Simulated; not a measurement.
# TaTiTe4: guest atoms put in, part 3 of 4

This session takes TaTiTe4 and sets out to relax the crystal and test it as a host for K.

DFT r2SCAN, scalar-relativistic, plane waves, PAW. The steps go on from the part before.

### Step 5. Probe: one point at the start

Input file input.yaml:

```yaml
crystal:
  lattice:
    - [3.7601112266, 0.0, 0.0]
    - [-1.8800556133, 3.2563518433, 0.0]
    - [0.0, 0.0, 17.4676520275]
  atoms:
    - { symbol: Ti, position: [0.0, 0.0, 0.5] }
    - { symbol: Ta, position: [0.0, 1.0, 0.0] }
    - { symbol: Te, position: [0.6666666667, 0.3333333333, 0.8983126203] }
    - { symbol: Te, position: [0.6666666667, 0.3333333333, 0.4017571089] }
    - { symbol: Te, position: [0.3333333333, 0.6666666667, 0.5982428915] }
    - { symbol: Te, position: [0.3333333333, 0.6666666667, 0.10168738] }
    - { symbol: K, position: [0.0, 0.0, 0.7508085317] }
    - { symbol: K, position: [0.0, 0.0, 0.2491914691] }
basis:
  ecutwfc: 500
kpoints:
  mp_grid: { grid: [6, 6, 1] }
hamiltonian:
  xc: r2scan
scf:
  occupations: { method: gaussian, width: 0.1 }
output:
  forces: true
  stress: true
  eigenvalues: true
```

The run is started by

```
$ dft run input.yaml --threads 2 --pin off --max-ram 5120MiB --backend cpu --events-out ev --progress --plain --runs-dir out
```

The log of the run (excerpt; [...] marks lines left out):

```text
[...]
SCF converged after 11 iterations
Free energy (F): -43518.573633 eV
[...]
E sigma→0 (E₀):  -43518.560673 eV
Entropy (-TS):   -0.025921 eV (-3.240 meV/atom)
Fermi energy:    11.068696 eV
[...]
--- Forces (eV/Å), atoms counted from 1 ---
  atom   1  Ti     0.00000000     0.00000000     0.00000000
  atom   2  Ta     0.00000000     0.00000000     0.00000000
  atom   3  Te     0.00000000     0.00000000     0.24744113
[...]
  atom   5  Te    -0.00000000     0.00000000     0.03412000
  atom   6  Te     0.00000000     0.00000000    -0.24744113
  atom   7  K      0.00000000     0.00000000    -0.18679021
  atom   8  K     -0.00000000     0.00000000     0.18679021
[...]
--- Stress (GPa, compression-positive) ---
        4.974308       0.000000       0.000000
        0.000000       4.974308       0.000000
        0.000000       0.000000       0.754338
  P = ⅓ Tr σ = 3.5677 GPa (35.677 kbar)
--- Band table (eV; the first three rows and the last of 7) ---
[...]
```

Wall time 22 s (2 threads of Intel Xeon at 2.50GHz (Skylake/Cascade Lake), shared host); peak memory 1.1 GiB.

Read-out: pressure 3.6 GPa, largest force 0.25 eV/Å, gap on this mesh none (metal). With stress or forces this large, a rough relaxation on a coarse mesh goes ahead of the careful one.

### Step 6. A loose first relaxation

input.yaml: that of step 5 with these lines changed.

```diff
@@ -26 +26,6 @@
   eigenvalues: true
+relax:
+  adjacent_minimum: "off"
+  f_tol: 0.0325
+  max_steps: 70
+  cell: { stress_tol: 0.24 }
```

The run is started by

```
$ dft run input.yaml --threads 2 --pin off --max-ram 5120MiB --backend cpu --events-out ev --progress --plain --runs-dir out
```

The log of the run (excerpt; [...] marks lines left out):

```text
Warning: RAYON_NUM_THREADS=2 ignored (pool sized by the plan → 2); use --threads N
[...]
Pseudopotentials: kind: paw
Pseudopotential: Ti, paw, valence charge 12, recommended cutoff 500 eV (meta_gga), Ti.paw
Pseudopotential: Ta, paw, valence charge 13, recommended cutoff 500 eV (meta_gga), Ta.paw
Pseudopotential: Te, paw, valence charge 16, recommended cutoff 500 eV (meta_gga), Te.paw
[...]
relax step   4: F+E_penalty+E_count = -43519.01708565 eV  Δ(F+E_penalty+E_count) = -4.727e-3 eV  max|allowed force component| = 9.790e-2 eV/Å  Δτ_max = 0.0251 Å  P = -0.315 GPa  Ω = 235.576 Å³  energy of the carried Pulay correction = -3.602e-3 eV  (7 SCF iters, dr2 threshold 8.00e-7 eV, accepted)
[...]
SCF iter   1: F=—  HF=-43519.016463 eV  |F-HF|=—  |Δ(HF+E_count)|=         —  Δρ=4.92e-4  dr2=1.96e-3  dr2_τ=5.07e-3  ethr=1.91e-6  ⟨swp⟩=3.3  Hψ=2183  notcnv=0
```

### Step 7. The output, continued: 2 K put on empty site 1 of 1 host cells, relaxed

Output, continued:

```text
preconditioner: auto → LDOS  [insulator: Δε(μ)=0.133 eV  Ē_g=9.749 eV  σ=0.100 eV  W_gap=0.64  n_scr=66 (ndim 8)  ℏωp=16.6 eV  f_vac=0.065  D(μ)=4.25/eV (n_scr^D=14)  ε∞_Penn≈3.9  β→1.0]
SCF iter   2: F=—  HF=-43519.019246 eV  |F-HF|=—  |Δ(HF+E_count)|=   2.78e-3  Δρ=6.68e-4  dr2=4.70e-3  dr2_τ=2.06e-4  ethr=1.83e-6  ⟨swp⟩=2.9  Hψ=770  notcnv=0  recentre
SCF iter   3: F=—  HF=-43519.018738 eV  |F-HF|=—  |Δ(HF+E_count)|=   5.08e-4  Δρ=1.59e-4  dr2=2.12e-4  dr2_τ=2.49e-6  ethr=1.83e-6  ⟨swp⟩=2.4  Hψ=671  notcnv=0
SCF iter   4: F=—  HF=-43519.018849 eV  |F-HF|=—  |Δ(HF+E_count)|=   1.11e-4  Δρ=3.55e-5  dr2=2.81e-6  dr2_τ=2.40e-7  ethr=1.98e-7  ⟨swp⟩=2.0  Hψ=487  notcnv=0
SCF iter   5: F=-43519.018850 eV  HF=-43519.018850 eV  |F-HF|=2.36e-7  |Δ(HF+E_count)|=   3.84e-7  Δρ=9.13e-6  dr2=4.23e-7  dr2_τ=2.10e-8  ethr=5.60e-10  ⟨swp⟩=8.1  Hψ=2061  notcnv=0
SCF 5 converged in 5 iterations: F = -43519.018850 eV  dr2 = 4.23e-7
relax step   5: F+E_penalty+E_count = -43519.01884950 eV  Δ(F+E_penalty+E_count) = -1.764e-3 eV  max|allowed force component| = 1.542e-2 eV/Å  Δτ_max = 0.0085 Å  P = -0.030 GPa  Ω = 234.680 Å³  energy of the carried Pulay correction = -3.460e-3 eV  (5 SCF iters, dr2 threshold 5.99e-7 eV, accepted)
Basis set: ecut = 500 eV, 6007 PW (Γ), exchange–correlation on 120×120×500 points (64 copies of the dense FFT grid, shifted against one another)
Initial wavefunctions: pseudopotential atomic-orbital guess (no wavefunctions were taken with the density)
iter 1 solved again at ethr=1.30e-7 eV; its pass at ethr=3.10e-3 eV (dr2=1.39e-4 eV) is discarded
SCF iter   1: F=—  HF=-43519.023502 eV  |F-HF|=—  |Δ(HF+E_count)|=         —  Δρ=2.41e-4  dr2=1.12e-5  dr2_τ=6.82e-5  ethr=1.30e-7  ⟨swp⟩=3.9  Hψ=2998  notcnv=0
preconditioner: auto → LDOS  [insulator: Δε(μ)=0.133 eV  Ē_g=9.750 eV  σ=0.100 eV  W_gap=0.64  n_scr=66 (ndim 8)  ℏωp=16.6 eV  f_vac=0.064  D(μ)=4.40/eV (n_scr^D=14)  ε∞_Penn≈3.9  β→1.0]
SCF iter   2: F=—  HF=-43519.024141 eV  |F-HF|=—  |Δ(HF+E_count)|=   6.39e-4  Δρ=4.33e-5  dr2=1.02e-5  dr2_τ=1.77e-7  ethr=1.05e-8  ⟨swp⟩=2.0  Hψ=828  notcnv=0
SCF iter   3: F=—  HF=-43519.024146 eV  |F-HF|=—  |Δ(HF+E_count)|=   4.31e-6  Δρ=1.92e-5  dr2=4.27e-6  dr2_τ=1.68e-7  ethr=9.52e-9  ⟨swp⟩=2.6  Hψ=758  notcnv=0
SCF iter   4: F=—  HF=-43519.024208 eV  |F-HF|=—  |Δ(HF+E_count)|=   6.21e-5  Δρ=8.42e-6  dr2=5.14e-7  dr2_τ=5.19e-8  ethr=3.99e-9  ⟨swp⟩=2.0  Hψ=546  notcnv=0
SCF iter   5: F=—  HF=-43519.024208 eV  |F-HF|=—  |Δ(HF+E_count)|=   5.44e-8  Δρ=4.19e-6  dr2=1.23e-7  dr2_τ=1.53e-9  ethr=4.81e-10  ⟨swp⟩=2.0  Hψ=539  notcnv=0
SCF iter   6: F=—  HF=-43519.024208 eV  |F-HF|=—  |Δ(HF+E_count)|=   8.12e-9  Δρ=2.35e-6  dr2=3.32e-8  dr2_τ=5.44e-10  ethr=1.15e-10  ⟨swp⟩=2.0  Hψ=500  notcnv=0
SCF iter   7: F=—  HF=-43519.024208 eV  |F-HF|=—  |Δ(HF+E_count)|=   1.22e-9  Δρ=5.42e-7  dr2=2.20e-9  dr2_τ=1.49e-11  ethr=3.11e-11  ⟨swp⟩=2.0  Hψ=608  notcnv=0
SCF iter   8: F=-43519.024208 eV  HF=-43519.024208 eV  |F-HF|=7.28e-12  |Δ(HF+E_count)|=  6.55e-11  Δρ=1.12e-7  dr2=4.52e-11  dr2_τ=2.53e-12  ethr=1.72e-12  ⟨swp⟩=6.3  Hψ=1584  notcnv=0
SCF 6 converged in 8 iterations: F = -43519.024208 eV  dr2 = 4.52e-11
relax step   6: F+E_penalty+E_count = -43519.02420769 eV  Δ(F+E_penalty+E_count) = -5.358e-3 eV  max|allowed force component| = 1.500e-2 eV/Å  Δτ_max = 0.0000 Å  P = -0.018 GPa  Ω = 234.680 Å³  stress off target by 3.39e-2 GPa  SCF on the basis re-selected at this cell (its energy is not comparable with the rows above)  (8 SCF iters)
basis re-selected at this cell: Δ(F+E_penalty+E_count) = -5.358e-3 eV, ΔP = +0.012 GPa vs the last step (what re-selecting the basis moved, of the pressure what is left beyond the Pulay correction that the steps carried, after the strain that the cell walked since its last selection, with what the two solves' SCF thresholds leave and, on support functions, any second-order correction that the steps lacked; it is no measure of the basis error at this ecutwfc). The dense FFT grid was sized anew with the basis: this SCF ran on 30×30×125 points, the steps before it on 30×30×128, so part of this shift can come from that change (see relax.cell in the input reference). This SCF's stress stands 3.39e-2 GPa from its target on what of the cell is left free (relax.cell.stress_tol is 2.40e-1 GPa) and its largest allowed force component is 1.50e-2 eV/Å (relax.f_tol is 3.25e-2 eV/Å): within both
SCF converged after 8 iterations
Free energy (F): -43519.024208 eV
Harris-Foulkes:  -43519.024208 eV  (|F-HF|=7.28e-12)
Internal energy: -43519.002238 eV  (E = F + TS)
E sigma→0 (E₀):  -43519.013223 eV
Entropy (-TS):   -0.021970 eV (-2.746 meV/atom)
Fermi energy:    9.677258 eV
--- Per-component energies (eV) ---
  E_band       = -1683.899050
  E_kinetic    = 1870.706119
  E_local      = -9435.321005  (includes V_loc(G=0)·N_el)
  E_nonlocal   = -1191.631787
  E_hartree    = 5049.644180
  E_xc         = -1027.232644
  E_vxc        = -1174.550223  (∫ρ·V_xc dr)
  E_paw        = -29804.081716  (= ΣΔE_a)
  E_vpaw       = -1921.443399  (= ΣTr[D̂ρ^β])
  E_aug_tail   = 0.000008  (compensation charges beyond the density's cutoff)
  E_vtau       = 69.052898  (kinetic-family band-sum trace: ∫τ·v_τ [+ j·A + Jᵃ·Aᵃ] dr)
  E_ewald      = -8980.822709
  E_core_change = -0.262686  (= ΣΔE_core)
  E_smearing   = -0.021970  (= −TS)
  E_closure    = -0.000000  (closes the sum)
  Σ components = -43519.024208   (vs F -43519.024208, Δ=0.00e0)
--- Forces (eV/Å), atoms counted from 1 ---
  atom   1  Ti     0.00000000     0.00000000     0.00000000
  atom   2  Ta     0.00000000    -0.00000000     0.00000000
  atom   3  Te     0.00000000     0.00000000    -0.01499753
  atom   4  Te     0.00000000     0.00000000     0.01086159
  atom   5  Te     0.00000000    -0.00000000    -0.01086159
  atom   6  Te     0.00000000    -0.00000000     0.01499753
  atom   7  K     -0.00000000     0.00000000     0.00156684
  atom   8  K      0.00000000    -0.00000000    -0.00156684
  max |Σ_I F_I| component: 1.16e-18 eV/Å
--- Stress (GPa, compression-positive) ---
       -0.010342       0.000000      -0.000000
        0.000000      -0.010342      -0.000000
       -0.000000      -0.000000      -0.033934
  P = ⅓ Tr σ = -0.0182 GPa (-0.182 kbar)
--- Band table (eV; the first three rows and the last of 7) ---
  k-point 0: bands = ["-61.1574", "-50.7533", "-28.4649", "-28.4649", "-28.4427", "-28.4427", "-28.4243", "-28.4243", "-28.4220", "-28.4220", "-28.4141", "-28.4135", "-28.1421", "-28.1421", "-28.1347", "-28.1347", "-28.1202", "-28.1202", "-28.1185", "-28.1185", "-28.1179", "-28.1177", "-27.0406", "-27.0406", "-26.8183", "-25.9783", "-25.9783", "-25.8353", "-23.3077", "-23.3076", "-6.0996", "-6.0860", "-5.9819", "-5.9819", "-5.9819", "-5.9819", "-3.7211", "-3.2097", "-2.5805", "-2.2537", "3.8148", "4.6349", "6.1793", "6.1793", "6.5080", "6.9896", "6.9896", "7.5599", "8.8015", "8.8015", "9.1075", "9.1075", "9.3233", "9.4005", "9.4005", "9.6265", "9.6265", "9.9569", "11.6993", "11.9341", "11.9341", "12.0611", "12.7030", "12.7030", "13.6874"]
  k-point 1: bands = ["-61.1572", "-50.7531", "-28.4645", "-28.4607", "-28.4471", "-28.4421", "-28.4245", "-28.4237", "-28.4224", "-28.4215", "-28.4129", "-28.4128", "-28.1421", "-28.1409", "-28.1360", "-28.1342", "-28.1204", "-28.1193", "-28.1191", "-28.1178", "-28.1171", "-28.1166", "-27.0559", "-27.0429", "-26.8114", "-25.9858", "-25.9795", "-25.8322", "-23.3022", "-23.3022", "-6.0686", "-6.0604", "-6.0526", "-6.0522", "-5.9963", "-5.9963", "-3.4467", "-2.9798", "-2.4871", "-2.1517", "4.1310", "4.8668", "5.3841", "6.1073", "6.2611", "6.8916", "7.0054", "7.2150", "7.4281", "7.7479", "7.9353", "8.3538", "9.2261", "9.5886", "9.9951", "10.1525", "10.2114", "10.4916", "11.1069", "11.6434", "11.7332", "12.4042", "12.4592", "12.6465", "13.7652"]
  k-point 2: bands = ["-61.1568", "-50.7525", "-28.4639", "-28.4588", "-28.4479", "-28.4410", "-28.4250", "-28.4236", "-28.4224", "-28.4203", "-28.4115", "-28.4107", "-28.1424", "-28.1409", "-28.1363", "-28.1331", "-28.1209", "-28.1198", "-28.1174", "-28.1160", "-28.1157", "-28.1145", "-27.0868", "-27.0475", "-26.7976", "-26.0008", "-25.9821", "-25.8260", "-23.2912", "-23.2912", "-6.1910", "-6.1906", "-6.0249", "-6.0249", "-6.0064", "-6.0035", "-2.7927", "-2.4134", "-2.3069", "-1.9288", "4.2126", "4.8503", "4.9415", "5.2558", "5.4347", "5.9963", "6.2857", "6.8692", "6.9861", "7.2093", "7.3559", "7.6871", "8.8112", "9.3414", "10.2736", "10.4585", "10.5492", "10.6530", "11.2655", "11.6878", "11.7122", "12.3559", "12.5779", "12.6972", "13.1751"]
  k-point 6: bands = ["-61.1565", "-50.7521", "-28.4607", "-28.4535", "-28.4535", "-28.4419", "-28.4232", "-28.4232", "-28.4229", "-28.4212", "-28.4101", "-28.4101", "-28.1404", "-28.1388", "-28.1388", "-28.1348", "-28.1182", "-28.1179", "-28.1179", "-28.1172", "-28.1142", "-28.1142", "-27.0803", "-27.0803", "-26.7874", "-25.9980", "-25.9980", "-25.8215", "-23.2830", "-23.2830", "-6.1688", "-6.1688", "-6.1686", "-6.1686", "-5.9651", "-5.9644", "-2.1723", "-2.1723", "-1.8060", "-1.8060", "4.1778", "4.8186", "4.8186", "4.9993", "5.2410", "5.2410", "5.9828", "6.0471", "6.0471", "6.2864", "6.6047", "6.6047", "9.9472", "10.1098", "10.2636", "10.2636", "10.4555", "10.4555", "11.0994", "11.0994", "11.7413", "11.7413", "13.2684", "13.2684", "13.3436"]
--- Relaxed structure (5 steps of the walk, 5 accepted, 1 SCFs on fresh bases) ---
  F+E_penalty+E_count = -43519.02420769 eV   max|allowed force component| = 1.500e-2 eV/Å   (the final SCF, on the basis selected at the relaxed cell)
  cell:  # Å, volume = 234.6803 Å³
    - [4.013690507407595, 0.0, -6.458292684992073e-34]
    - [-2.0068452537037973, 3.47595794234343, 6.02566910763521e-34]
    - [-3.000209369206231e-33, 1.5001046846031155e-33, 16.821245698529022]
  atoms:
    - { symbol: Ti, position: [6.05939412388501e-35, 4.435784361768135e-35, 0.5] }
    - { symbol: Ta, position: [5.551115123125783e-17, 1.0, -1.734723475976807e-17] }
    - { symbol: Te, position: [0.6666666666666667, 0.3333333333333333, 0.9019524295477391] }
    - { symbol: Te, position: [0.6666666666666667, 0.3333333333333333, 0.4036856538319817] }
    - { symbol: Te, position: [0.33333333333333337, 0.6666666666666669, 0.5963143461680182] }
    - { symbol: Te, position: [0.33333333333333337, 0.6666666666666669, 0.09804757045226084] }
    - { symbol: K, position: [1.6496752605035314e-34, -5.421514219938827e-35, 0.7483844640952566] }
    - { symbol: K, position: [-3.432361448688025e-35, -3.450054503597438e-35, 0.25161553590474317] }
```

It took 1.9 min on 2 threads of Intel Xeon at 2.50GHz (Skylake/Cascade Lake), shared host; peak memory 1.1 GiB.

Relaxation path:

```
step  energy from step 1 (eV/cell)  largest force component (eV/Å)  pressure (GPa)  volume (Å³)
   1                        0.0000                          0.2474            3.57       213.88
   2                       -0.4067                          0.0382            0.16       232.44
   3                       -0.4387                          0.2057            0.24       234.76
   4                       -0.4435                          0.0979           -0.32       235.58
   5                       -0.4452                          0.0154           -0.03       234.68
   6                       -0.4506                          0.0150           -0.02       234.68
```

Step 1 is the start. Step 6 repeats the geometry before on a plane-wave basis chosen anew for that cell, so the energy can jump there without any move; the table keeps such jumps.

| input's cell | before | after | change |
| --- | --- | --- | --- |
| a (Å) | 3.760 | 4.014 | +6.7 % |
| b (Å) | 3.760 | 4.014 | +6.7 % |
| c (Å) | 17.468 | 16.821 | -3.7 % |
| volume (Å³/atom) | 26.73 | 29.34 | +9.7 % |

The largest move, 0.06 Å, apart from the change of the cell, is shared by several atoms, Te6 among them.

### Step 8. The relaxation

Input file input.yaml:

```yaml
crystal:
  lattice:
    - [4.0136905074, 0.0, 0.0]
    - [-2.0068452537, 3.4759579423, 0.0]
    - [0.0, 0.0, 16.8212456985]
  atoms:
    - { symbol: Ti, position: [0.0, 0.0, 0.5] }
    - { symbol: Ta, position: [0.0, 1.0, 0.0] }
    - { symbol: Te, position: [0.6666666667, 0.3333333333, 0.9019524295] }
    - { symbol: Te, position: [0.6666666667, 0.3333333333, 0.4036856538] }
    - { symbol: Te, position: [0.3333333333, 0.6666666667, 0.5963143462] }
    - { symbol: Te, position: [0.3333333333, 0.6666666667, 0.0980475705] }
    - { symbol: K, position: [0.0, 0.0, 0.7483844641] }
    - { symbol: K, position: [0.0, 0.0, 0.2516155359] }
basis:
  ecutwfc: 500
kpoints:
  mp_grid: { grid: [12, 12, 2] }
hamiltonian:
  xc: r2scan
scf:
  occupations: { method: gaussian, width: 0.1 }
output:
  forces: true
  stress: true
  eigenvalues: true
relax:
  adjacent_minimum: "off"
  f_tol: 0.025
  max_steps: 70
  cell: { stress_tol: 0.12 }
```

The run is started by

```
$ dft run input.yaml --threads 2 --pin off --max-ram 5120MiB --backend cpu --events-out ev --progress --plain --runs-dir out
```

The log of the run (excerpt; [...] marks lines left out):

```text
Warning: RAYON_NUM_THREADS=2 ignored (pool sized by the plan → 2); use --threads N
[...]
Pseudopotentials: kind: paw
Pseudopotential: Ti, paw, valence charge 12, recommended cutoff 500 eV (meta_gga), Ti.paw
Pseudopotential: Ta, paw, valence charge 13, recommended cutoff 500 eV (meta_gga), Ta.paw
Pseudopotential: Te, paw, valence charge 16, recommended cutoff 500 eV (meta_gga), Te.paw
[...]
relax step   3: F+E_penalty+E_count = -43519.01162721 eV  Δ(F+E_penalty+E_count) = -1.954e-4 eV  max|allowed force component| = 7.047e-4 eV/Å  Δτ_max = 0.0049 Å  P = +0.004 GPa  Ω = 234.700 Å³  energy of the carried Pulay correction = -3.151e-6 eV  (6 SCF iters, dr2 threshold 6.09e-8 eV, accepted)
[...]
SCF iter   2: F=—  HF=-43519.011633 eV  |F-HF|=—  |Δ(HF+E_count)|=   5.46e-5  Δρ=1.10e-6  dr2=5.75e-9  dr2_τ=1.30e-10  ethr=1.57e-11  ⟨swp⟩=3.6  Hψ=6451  notcnv=0
```

(Part 3 of 4 ends here.)
